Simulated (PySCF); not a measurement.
# From one method to the next for RaS

Aim: see what other levels and later steps give for RaS.

Computed with PySCF 2.14.0. Level: method and basis as typed in the scripts.

4 further runs of the same task are left out: 1 for a known fault of the program, 3 that didn't finish.

**1. Where the work starts**

RaS: 2 atoms, charge 0, spin multiplicity 1.

Bond lengths: Ra1–S2 2.655 Å.

**2. The base run**

input.py

```python
from pyscf import gto, scf, tdscf

mol = gto.M(
    atom='Ra 0 0 0; S 0 0 2.655',
    basis='jorge-dzp-dkh',
    charge=0,
    spin=0,
    verbose=4,
)
mf = scf.UHF(mol)
mf = mf.sfx2c1e()
mf.kernel()
td = tdscf.TDA(mf)
td.nstates = 4
td.kernel()
td.analyze()
mf.dip_moment()
print('orbital energies (hartree):', [e[max(0, n-3):n+3].round(4) for e, n in zip(mf.mo_energy, mol.nelec)])
```

The run is started by

```console
> OMP_NUM_THREADS=1 python input.py
```

The log of this run is left out.

It gives: E(SCF) = -25360.445915 Eh, 14 cycles, μ = 14.91 D, excitations 1.19, 1.40, 1.40, 1.56 eV.

The bond length is a typed value, not an optimised one.

**3. MP2**

Edit 1 changes step after the SCF: tda → mp2.

Edit input.py of step 2 so:

```diff
@@ -1,2 +1,2 @@
-from pyscf import gto, scf, tdscf
+from pyscf import gto, scf, mp
 
@@ -12,6 +12,3 @@
 mf.kernel()
-td = tdscf.TDA(mf)
-td.nstates = 4
-td.kernel()
-td.analyze()
+mp.MP2(mf).kernel()
 mf.dip_moment()
```

The run is started by

```console
> OMP_NUM_THREADS=1 python input.py
```

What it wrote:

```text
PySCF version 2.14.0

[INPUT] verbose = 4
[INPUT] num. atoms = 2
[INPUT] num. electrons = 104
[INPUT] charge = 0
[INPUT] spin (= nelec alpha-beta = 2S) = 0
[INPUT] symmetry False subgroup None
[INPUT] Mole.unit = angstrom
[INPUT] Symbol           X                Y                Z      unit          X                Y                Z       unit  Magmom
[INPUT]  1 Ra     0.000000000000   0.000000000000   0.000000000000 AA    0.000000000000   0.000000000000   0.000000000000 Bohr   0.0
[INPUT]  2 S      0.000000000000   0.000000000000   2.655000000000 AA    0.000000000000   0.000000000000   5.017222860720 Bohr   0.0

nuclear repulsion = 280.633338220475
number of shells = 32
number of NR pGTOs = 187
number of NR cGTOs = 78
basis = jorge-dzp-dkh
ecp = {}

******** <class 'pyscf.x2c.sfx2c1e.sfX2C1eUHF'> ********
method = sfX2C1eUHF
initial guess = minao
damping factor = 0
level_shift factor = 0
DIIS = <class 'pyscf.scf.diis.CDIIS'>
diis_start_cycle = 1
diis_space = 8
diis_damp = 0
SCF conv_tol = 1e-09
SCF conv_tol_grad = None
SCF max_cycles = 50
direct_scf = True
direct_scf_tol = 1e-13
number electrons alpha = 52  beta = 52

******** <class 'pyscf.x2c.sfx2c1e.SpinFreeX2CHelper'> ********
approx = 1e
xuncontract = 1
Set gradient conv threshold to 3.16228e-05
init E= -25354.3082808262
[... the frontier-level lines of each cycle are left out ...]
cycle= 1 E= -25360.3105818441  delta_E=   -6  |g|= 0.421  |ddm|=  3.3
cycle= 2 E= -25360.352135195  delta_E= -0.0416  |g|= 0.347  |ddm|= 1.72
cycle= 3 E= -25360.4426275539  delta_E= -0.0905  |g|= 0.0418  |ddm|= 1.02
cycle= 4 E= -25360.4446810193  delta_E= -0.00205  |g|= 0.0132  |ddm|= 0.117
cycle= 5 E= -25360.445387421  delta_E= -0.000706  |g|= 0.00731  |ddm|= 0.113
cycle= 6 E= -25360.4457472788  delta_E= -0.00036  |g|= 0.00399  |ddm|= 0.0922
cycle= 7 E= -25360.4459001704  delta_E= -0.000153  |g|= 0.000913  |ddm|= 0.0978
cycle= 8 E= -25360.4459062866  delta_E= -6.12e-06  |g|= 0.000568  |ddm|= 0.0159
cycle= 9 E= -25360.4459089603  delta_E= -2.67e-06  |g|= 0.000453  |ddm|= 0.00823
cycle= 10 E= -25360.4459133447  delta_E= -4.38e-06  |g|= 0.000243  |ddm|= 0.0186
cycle= 11 E= -25360.4459148856  delta_E= -1.54e-06  |g|= 7.83e-05  |ddm|= 0.017
cycle= 12 E= -25360.4459149236  delta_E= -3.8e-08  |g|= 3.85e-05  |ddm|= 0.00164
cycle= 13 E= -25360.4459149344  delta_E= -1.08e-08  |g|= 1.41e-05  |ddm|= 0.00111
cycle= 14 E= -25360.4459149354  delta_E= -9.39e-10  |g|= 4.24e-06  |ddm|= 0.000105
Extra cycle  E= -25360.4459149354  delta_E= -8e-11  |g|= 2.87e-06  |ddm|= 2.23e-05
converged SCF energy = -25360.4459149354  <S^2> = 4.1989097e-09  2S+1 = 1

******** <class 'pyscf.mp.ump2.UMP2'> ********
nocc = (np.int64(52), np.int64(52)), nmo = (78, 78)
E(UMP2) = -25360.7449062825  E_corr = -0.298991347031576
E(SCS-UMP2) = -25360.7424620729  E_corr = -0.296547137440128
E_corr(same-spin) = -0.0718182449974189
E_corr(oppo-spin) = -0.227173102034157
Dipole moment(X, Y, Z, Debye):  0.00000,  0.00000, -14.91165
orbital energies (hartree): [array([-0.2053, -0.2053, -0.2019,  0.0072,  0.1704,  0.1704]), array([-0.2053, -0.2053, -0.2019,  0.0072,  0.1704,  0.1704])]
```

Run time: 3.8 s. Hardware: 1 thread of Arm Neoverse V1, shared host.

This run: E(SCF) = -25360.445915 Eh (no change), 14 cycles, E(MP2) − E(SCF) = -0.29899 Eh, μ = 14.91 D (of the SCF density).

**4. Olyp (UKS)**

Edit 2 changes functional: none (Hartree–Fock) → olyp; SCF type: UHF → UKS; step after the SCF: tda → analyze.

input.py

```python
from pyscf import gto, dft

mol = gto.M(
    atom='Ra 0 0 0; S 0 0 2.655',
    basis='jorge-dzp-dkh',
    charge=0,
    spin=0,
    verbose=4,
)
mf = dft.UKS(mol, xc='olyp')
mf = mf.sfx2c1e()
mf.kernel()
mf.analyze()
print('orbital energies (hartree):', [e[max(0, n-3):n+3].round(4) for e, n in zip(mf.mo_energy, mol.nelec)])
```

The run is started by

```console
> OMP_NUM_THREADS=1 python input.py
```

What it wrote:

```text
PySCF version 2.14.0

[INPUT] verbose = 4
[INPUT] num. atoms = 2
[INPUT] num. electrons = 104
[INPUT] charge = 0
[INPUT] spin (= nelec alpha-beta = 2S) = 0
[INPUT] symmetry False subgroup None
[INPUT] Mole.unit = angstrom
[INPUT] Symbol           X                Y                Z      unit          X                Y                Z       unit  Magmom
[INPUT]  1 Ra     0.000000000000   0.000000000000   0.000000000000 AA    0.000000000000   0.000000000000   0.000000000000 Bohr   0.0
[INPUT]  2 S      0.000000000000   0.000000000000   2.655000000000 AA    0.000000000000   0.000000000000   5.017222860720 Bohr   0.0

nuclear repulsion = 280.633338220475
number of shells = 32
number of NR pGTOs = 187
number of NR cGTOs = 78
basis = jorge-dzp-dkh
ecp = {}

******** <class 'pyscf.x2c.sfx2c1e.sfX2C1eUKS'> ********
method = sfX2C1eUKS
initial guess = minao
damping factor = 0
level_shift factor = 0
DIIS = <class 'pyscf.scf.diis.CDIIS'>
diis_start_cycle = 1
diis_space = 8
diis_damp = 0
SCF conv_tol = 1e-09
SCF conv_tol_grad = None
SCF max_cycles = 50
direct_scf = True
direct_scf_tol = 1e-13
number electrons alpha = 52  beta = 52
XC library pyscf.dft.libxc version 7.0.0
    S. Lehtola, C. Steigemann, M. J.T. Oliveira, and M. A.L. Marques.,  SoftwareX 7, 1–5 (2018)
XC functionals = olyp
    N. C. Handy and A. J. Cohen.,  Mol. Phys. 99, 403 (2001)
    C. Lee, W. Yang, and R. G. Parr.,  Phys. Rev. B 37, 785 (1988)
    B. Miehlich, A. Savin, H. Stoll, and H. Preuss.,  Chem. Phys. Lett. 157, 200 (1989)
radial grids:
    Treutler-Ahlrichs [JCP 102, 346 (1995); DOI:10.1063/1.469408] (M4) radial grids

becke partition: Becke, JCP 88, 2547 (1988); DOI:10.1063/1.454033
pruning grids: <function nwchem_prune>
grids dens level: 3
symmetrized grids: False
atomic radii adjust function: <function treutler_atomic_radii_adjust>
small_rho_cutoff = 0

******** <class 'pyscf.x2c.sfx2c1e.SpinFreeX2CHelper'> ********
approx = 1e
xuncontract = 1
Set gradient conv threshold to 3.16228e-05
tot grids = 43864
init E= -25369.8610795754
[... the frontier-level lines of each cycle are left out ...]
cycle= 1 E= -25375.3771771866  delta_E= -5.52  |g|= 0.672  |ddm|= 3.32
cycle= 2 E= -25370.5971211839  delta_E= 4.78  |g|=  1.3  |ddm|= 4.51
cycle= 3 E= -25375.3620098952  delta_E= -4.76  |g|= 0.521  |ddm|= 4.72
cycle= 4 E= -25375.5460417857  delta_E= -0.184  |g|= 0.261  |ddm|= 0.981
cycle= 5 E= -25375.5731706297  delta_E= -0.0271  |g|= 0.21  |ddm|= 2.07
cycle= 6 E= -25375.6219941223  delta_E= -0.0488  |g|= 0.0293  |ddm|= 1.19
cycle= 7 E= -25375.6230316734  delta_E= -0.00104  |g|= 0.0116  |ddm|= 0.256
cycle= 8 E= -25375.6232226756  delta_E= -0.000191  |g|= 0.0022  |ddm|= 0.0884
cycle= 9 E= -25375.6232265278  delta_E= -3.85e-06  |g|= 0.00127  |ddm|= 0.0186
cycle= 10 E= -25375.6232283903  delta_E= -1.86e-06  |g|= 9.83e-05  |ddm|= 0.00726
cycle= 11 E= -25375.6232284005  delta_E= -1.02e-08  |g|= 7.68e-06  |ddm|= 0.000466
cycle= 12 E= -25375.6232284005  delta_E= -4.73e-11  |g|= 1.15e-06  |ddm|= 2.55e-05
Extra cycle  E= -25375.6232284005  delta_E= 5.09e-11  |g|= 5.8e-06  |ddm|= 3.06e-05
converged SCF energy = -25375.6232284005  <S^2> = 2.1316282e-14  2S+1 = 1
**** SCF Summaries ****
Total Energy =                      -25375.623228400480002
Nuclear Repulsion Energy =             280.633338220474627
One-electron Energy =               -35056.517686639293970
Two-electron Energy =                 9400.261120018340080
Two-electron Coulomb Energy =         9881.102549594499578
DFT Exchange-Correlation Energy =     -480.841429576160294
**** MO energy ****
                             alpha | beta                alpha | beta
MO #1   energy= -3814.50431340545  | -3814.50431340551  occ= 1 | 1
MO #2   energy= -701.258949715533  | -701.258949715538  occ= 1 | 1
MO #3   energy= -595.998781789922  | -595.998781790013  occ= 1 | 1
MO #4   energy= -595.998498329857  | -595.9984983299    occ= 1 | 1
MO #5   energy= -595.998498329851  | -595.998498329894  occ= 1 | 1
MO #6   energy= -174.483435776255  | -174.483435776307  occ= 1 | 1
MO #7   energy= -144.26222136746   | -144.26222136757   occ= 1 | 1
MO #8   energy= -144.261161323618  | -144.261161323653  occ= 1 | 1
MO #9   energy= -144.261161323597  | -144.261161323632  occ= 1 | 1
MO #10  energy= -115.197666827376  | -115.19766682747   occ= 1 | 1
MO #11  energy= -115.197456456632  | -115.197456456687  occ= 1 | 1
MO #12  energy= -115.197456456613  | -115.197456456668  occ= 1 | 1
MO #13  energy= -115.197062906767  | -115.197062906779  occ= 1 | 1
MO #14  energy= -115.197062906555  | -115.197062906568  occ= 1 | 1
MO #15  energy= -88.1694109106206  | -88.1694109153023  occ= 1 | 1
MO #16  energy= -42.8709894486324  | -42.8709894487029  occ= 1 | 1
MO #17  energy= -32.8594052334409  | -32.8594052335957  occ= 1 | 1
MO #18  energy= -32.8587809648103  | -32.8587809648479  occ= 1 | 1
MO #19  energy= -32.8587809647717  | -32.8587809648096  occ= 1 | 1
MO #20  energy= -21.6008155844792  | -21.6008155846394  occ= 1 | 1
MO #21  energy= -21.6002985583599  | -21.6002985584537  occ= 1 | 1
MO #22  energy= -21.6002985583331  | -21.6002985584267  occ= 1 | 1
MO #23  energy= -21.6000007760113  | -21.6000007760342  occ= 1 | 1
MO #24  energy= -21.6000007073213  | -21.6000007073442  occ= 1 | 1
MO #25  energy= -10.2552695894804  | -10.2552695896634  occ= 1 | 1
MO #26  energy= -10.2552292755154  | -10.2552292756678  occ= 1 | 1
MO #27  energy= -10.2552292754929  | -10.255229275645   occ= 1 | 1
MO #28  energy= -10.2551336257364  | -10.2551336258154  occ= 1 | 1
MO #29  energy= -10.2551331527739  | -10.255133152853   occ= 1 | 1
MO #30  energy= -10.2550406676239  | -10.2550406676431  occ= 1 | 1
MO #31  energy= -10.2550406676039  | -10.2550406676232  occ= 1 | 1
MO #32  energy= -8.72225886679885  | -8.72225886679526  occ= 1 | 1
MO #33  energy= -7.58902200138119  | -7.58902200480238  occ= 1 | 1
MO #34  energy= -5.97437700512108  | -5.97437700514808  occ= 1 | 1
MO #35  energy= -5.97437700493633  | -5.97437700496363  occ= 1 | 1
MO #36  energy= -5.97108811594098  | -5.97108811618736  occ= 1 | 1
MO #37  energy= -5.55840938563467  | -5.55840939271309  occ= 1 | 1
MO #38  energy= -5.55509194226158  | -5.55509194774532  occ= 1 | 1
MO #39  energy= -5.5550919422404   | -5.55509194772426  occ= 1 | 1
MO #40  energy= -2.50760143051357  | -2.50760143063403  occ= 1 | 1
MO #41  energy= -2.50760093140711  | -2.5076009315272   occ= 1 | 1
MO #42  energy= -2.50356603606023  | -2.50356603642831  occ= 1 | 1
MO #43  energy= -2.50356603605278  | -2.50356603642092  occ= 1 | 1
MO #44  energy= -2.50268956172362  | -2.50268956228883  occ= 1 | 1
MO #45  energy= -1.16584635468938  | -1.16584635584095  occ= 1 | 1
MO #46  energy= -0.613720756741146 | -0.613720754186381 occ= 1 | 1
MO #47  energy= -0.613720756717343 | -0.61372075416269  occ= 1 | 1
MO #48  energy= -0.613405745428088 | -0.613405743857591 occ= 1 | 1
MO #49  energy= -0.43911878621895  | -0.439118813432803 occ= 1 | 1
MO #50  energy= -0.112628079004516 | -0.112628095474775 occ= 1 | 1
MO #51  energy= -0.104758517621865 | -0.104758528994938 occ= 1 | 1
MO #52  energy= -0.104758517593654 | -0.104758528966862 occ= 1 | 1
MO #53  energy= -0.0820651242002075 | -0.0820651441420157 occ= 0 | 0
MO #54  energy= 0.031770285284129  | 0.0317702883122495 occ= 0 | 0
MO #55  energy= 0.0317710926906646 | 0.031771095721901  occ= 0 | 0
MO #56  energy= 0.0632324700008115 | 0.0632324881751581 occ= 0 | 0
MO #57  energy= 0.0632324700117793 | 0.0632324881859842 occ= 0 | 0
MO #58  energy= 0.0879032310753658 | 0.0879032384846763 occ= 0 | 0
MO #59  energy= 0.325097892781645  | 0.325097901126382  occ= 0 | 0
MO #60  energy= 0.390642294033944  | 0.390642299319355  occ= 0 | 0
MO #61  energy= 0.390642294067058  | 0.390642299353091  occ= 0 | 0
MO #62  energy= 0.464508111573146  | 0.464508102574401  occ= 0 | 0
MO #63  energy= 0.513495115490475  | 0.513495105224035  occ= 0 | 0
MO #64  energy= 0.513495115509441  | 0.513495105243113  occ= 0 | 0
MO #65  energy= 0.528724939109185  | 0.528724936657687  occ= 0 | 0
MO #66  energy= 0.596227551341121  | 0.596227540848387  occ= 0 | 0
MO #67  energy= 0.692804087868405  | 0.692804063736382  occ= 0 | 0
MO #68  energy= 0.692804987839362  | 0.692804963708052  occ= 0 | 0
MO #69  energy= 0.728185137006086  | 0.728185109834939  occ= 0 | 0
MO #70  energy= 0.728185137011582  | 0.728185109840338  occ= 0 | 0
MO #71  energy= 1.02175184435593   | 1.02175183376847   occ= 0 | 0
MO #72  energy= 2.81993324257534   | 2.81993322073698   occ= 0 | 0
MO #73  energy= 2.81993324258217   | 2.81993322074489   occ= 0 | 0
MO #74  energy= 2.84102119339414   | 2.84102116537993   occ= 0 | 0
MO #75  energy= 22.5803117273208   | 22.5803117205573   occ= 0 | 0
MO #76  energy= 145.57413953473    | 145.574139524898   occ= 0 | 0
MO #77  energy= 730.642950049635   | 730.642950046024   occ= 0 | 0
MO #78  energy= 3241.80780175996   | 3241.80780175991   occ= 0 | 0

To work with the spin densities directly, `use mulliken_meta_spin()` only printing them here.

 ** Mulliken spin pop alpha/beta on meta-lowdin orthogonal AOs **
 ** Mulliken Spin Density (per AO)  **
spin_pop of  0 Ra 1s       -0.00000
spin_pop of  0 Ra 2s       -0.00000
spin_pop of  0 Ra 3s       -0.00000
spin_pop of  0 Ra 4s       -0.00000
spin_pop of  0 Ra 5s       -0.00000
spin_pop of  0 Ra 6s        0.00000
spin_pop of  0 Ra 7s        0.00000
spin_pop of  0 Ra 8s        0.00000
spin_pop of  0 Ra 9s        0.00000
spin_pop of  0 Ra 2px       0.00000
spin_pop of  0 Ra 2py      -0.00000
spin_pop of  0 Ra 2pz      -0.00000
spin_pop of  0 Ra 3px      -0.00000
spin_pop of  0 Ra 3py      -0.00000
spin_pop of  0 Ra 3pz      -0.00000
spin_pop of  0 Ra 4px      -0.00000
spin_pop of  0 Ra 4py      -0.00000
spin_pop of  0 Ra 4pz      -0.00000
spin_pop of  0 Ra 5px      -0.00000
spin_pop of  0 Ra 5py      -0.00000
spin_pop of  0 Ra 5pz      -0.00000
spin_pop of  0 Ra 6px       0.00000
spin_pop of  0 Ra 6py       0.00000
spin_pop of  0 Ra 6pz      -0.00000
spin_pop of  0 Ra 7px      -0.00000
spin_pop of  0 Ra 7py      -0.00000
spin_pop of  0 Ra 7pz       0.00000
spin_pop of  0 Ra 3dxy     -0.00000
spin_pop of  0 Ra 3dyz      0.00000
spin_pop of  0 Ra 3dz^2    -0.00000
spin_pop of  0 Ra 3dxz      0.00000
spin_pop of  0 Ra 3dx2-y2   -0.00000
spin_pop of  0 Ra 4dxy     -0.00000
spin_pop of  0 Ra 4dyz     -0.00000
spin_pop of  0 Ra 4dz^2    -0.00000
spin_pop of  0 Ra 4dxz     -0.00000
spin_pop of  0 Ra 4dx2-y2   -0.00000
spin_pop of  0 Ra 5dxy     -0.00000
spin_pop of  0 Ra 5dyz     -0.00000
spin_pop of  0 Ra 5dz^2    -0.00000
spin_pop of  0 Ra 5dxz     -0.00000
spin_pop of  0 Ra 5dx2-y2   -0.00000
spin_pop of  0 Ra 6dxy      0.00000
spin_pop of  0 Ra 6dyz      0.00000
spin_pop of  0 Ra 6dz^2     0.00000
spin_pop of  0 Ra 6dxz      0.00000
spin_pop of  0 Ra 6dx2-y2    0.00000
spin_pop of  0 Ra 4f-3      0.00000
spin_pop of  0 Ra 4f-2     -0.00000
spin_pop of  0 Ra 4f-1      0.00000
spin_pop of  0 Ra 4f+0     -0.00000
spin_pop of  0 Ra 4f+1     -0.00000
spin_pop of  0 Ra 4f+2     -0.00000
spin_pop of  0 Ra 4f+3      0.00000
spin_pop of  1 S 1s        0.00000
spin_pop of  1 S 2s       -0.00000
spin_pop of  1 S 3s        0.00000
spin_pop of  1 S 4s        0.00000
spin_pop of  1 S 5s        0.00000
spin_pop of  1 S 6s        0.00000
spin_pop of  1 S 7s       -0.00000
spin_pop of  1 S 2px      -0.00000
spin_pop of  1 S 2py      -0.00000
spin_pop of  1 S 2pz      -0.00000
spin_pop of  1 S 3px      -0.00000
spin_pop of  1 S 3py      -0.00000
spin_pop of  1 S 3pz      -0.00000
spin_pop of  1 S 4px       0.00000
spin_pop of  1 S 4py       0.00000
spin_pop of  1 S 4pz       0.00000
spin_pop of  1 S 5px       0.00000
spin_pop of  1 S 5py       0.00000
spin_pop of  1 S 5pz       0.00000
spin_pop of  1 S 3dxy     -0.00000
spin_pop of  1 S 3dyz      0.00000
spin_pop of  1 S 3dz^2    -0.00000
spin_pop of  1 S 3dxz      0.00000
spin_pop of  1 S 3dx2-y2   -0.00000
 ** Mulliken Spin Density (per atom)  **
spin density of  0 Ra =      0.00000
spin density of  1 S =     -0.00000
 ** Mulliken pop alpha/beta on meta-lowdin orthogonal AOs **
 ** Mulliken pop       alpha | beta **
pop of  0 Ra 1s        1.00000 | 1.00000
pop of  0 Ra 2s        0.99996 | 0.99996
pop of  0 Ra 3s        0.99998 | 0.99998
pop of  0 Ra 4s        0.99999 | 0.99999
pop of  0 Ra 5s        0.99959 | 0.99959
pop of  0 Ra 6s        0.99901 | 0.99901
pop of  0 Ra 7s        0.21616 | 0.21616
pop of  0 Ra 8s        0.00048 | 0.00048
pop of  0 Ra 9s        0.00015 | 0.00015
pop of  0 Ra 2px       1.00000 | 1.00000
pop of  0 Ra 2py       1.00000 | 1.00000
pop of  0 Ra 2pz       1.00000 | 1.00000
pop of  0 Ra 3px       1.00000 | 1.00000
pop of  0 Ra 3py       1.00000 | 1.00000
pop of  0 Ra 3pz       1.00000 | 1.00000
pop of  0 Ra 4px       1.00000 | 1.00000
pop of  0 Ra 4py       1.00000 | 1.00000
pop of  0 Ra 4pz       0.99999 | 0.99999
pop of  0 Ra 5px       1.00000 | 1.00000
pop of  0 Ra 5py       1.00000 | 1.00000
pop of  0 Ra 5pz       0.99999 | 0.99999
pop of  0 Ra 6px       0.99912 | 0.99912
pop of  0 Ra 6py       0.99912 | 0.99912
pop of  0 Ra 6pz       0.99692 | 0.99692
pop of  0 Ra 7px       0.00052 | 0.00052
pop of  0 Ra 7py       0.00052 | 0.00052
pop of  0 Ra 7pz       0.00285 | 0.00285
pop of  0 Ra 3dxy      1.00000 | 1.00000
pop of  0 Ra 3dyz      1.00000 | 1.00000
pop of  0 Ra 3dz^2     1.00000 | 1.00000
pop of  0 Ra 3dxz      1.00000 | 1.00000
pop of  0 Ra 3dx2-y2    1.00000 | 1.00000
pop of  0 Ra 4dxy      1.00000 | 1.00000
pop of  0 Ra 4dyz      0.99999 | 0.99999
pop of  0 Ra 4dz^2     0.99998 | 0.99998
pop of  0 Ra 4dxz      0.99999 | 0.99999
pop of  0 Ra 4dx2-y2    1.00000 | 1.00000
pop of  0 Ra 5dxy      0.99999 | 0.99999
pop of  0 Ra 5dyz      0.99997 | 0.99997
pop of  0 Ra 5dz^2     0.99993 | 0.99993
pop of  0 Ra 5dxz      0.99997 | 0.99997
pop of  0 Ra 5dx2-y2    0.99999 | 0.99999
pop of  0 Ra 6dxy      0.00001 | 0.00001
pop of  0 Ra 6dyz      0.06239 | 0.06239
pop of  0 Ra 6dz^2     0.04635 | 0.04635
pop of  0 Ra 6dxz      0.06239 | 0.06239
pop of  0 Ra 6dx2-y2    0.00001 | 0.00001
pop of  0 Ra 4f-3      1.00000 | 1.00000
pop of  0 Ra 4f-2      1.00000 | 1.00000
pop of  0 Ra 4f-1      1.00000 | 1.00000
pop of  0 Ra 4f+0      1.00000 | 1.00000
pop of  0 Ra 4f+1      1.00000 | 1.00000
pop of  0 Ra 4f+2      1.00000 | 1.00000
pop of  0 Ra 4f+3      1.00000 | 1.00000
pop of  1 S 1s        1.00000 | 1.00000
pop of  1 S 2s        0.99994 | 0.99994
pop of  1 S 3s        0.97741 | 0.97741
pop of  1 S 4s        0.00078 | 0.00078
pop of  1 S 5s        0.00006 | 0.00006
pop of  1 S 6s        0.00015 | 0.00015
pop of  1 S 7s        0.00002 | 0.00002
pop of  1 S 2px       0.99998 | 0.99998
pop of  1 S 2py       0.99998 | 0.99998
pop of  1 S 2pz       0.99997 | 0.99997
pop of  1 S 3px       0.92772 | 0.92772
pop of  1 S 3py       0.92772 | 0.92772
pop of  1 S 3pz       0.75674 | 0.75674
pop of  1 S 4px       0.00763 | 0.00763
pop of  1 S 4py       0.00763 | 0.00763
pop of  1 S 4pz       0.00130 | 0.00130
pop of  1 S 5px       0.00029 | 0.00029
pop of  1 S 5py       0.00029 | 0.00029
pop of  1 S 5pz       0.00030 | 0.00030
pop of  1 S 3dxy      0.00000 | 0.00000
pop of  1 S 3dyz      0.00239 | 0.00239
pop of  1 S 3dz^2     0.00204 | 0.00204
pop of  1 S 3dxz      0.00239 | 0.00239
pop of  1 S 3dx2-y2    0.00000 | 0.00000
In total            52.00000 | 52.00000
 ** Mulliken atomic charges   ( Nelec_alpha | Nelec_beta ) **
charge of  0Ra =      1.22939  (    43.38531     43.38531 )
charge of  1S =     -1.22939  (     8.61469      8.61469 )
Dipole moment(X, Y, Z, Debye):  0.00000,  0.00000, -10.92354
orbital energies (hartree): [array([-0.1126, -0.1048, -0.1048, -0.0821,  0.0318,  0.0318]), array([-0.1126, -0.1048, -0.1048, -0.0821,  0.0318,  0.0318])]
```

Wall time 5 s (1 thread of Arm Neoverse V1, shared host).

This run: E(SCF) = -25375.623228 Eh, 12 cycles, μ = 10.92 D.

(Continued in part 2 of 3.)
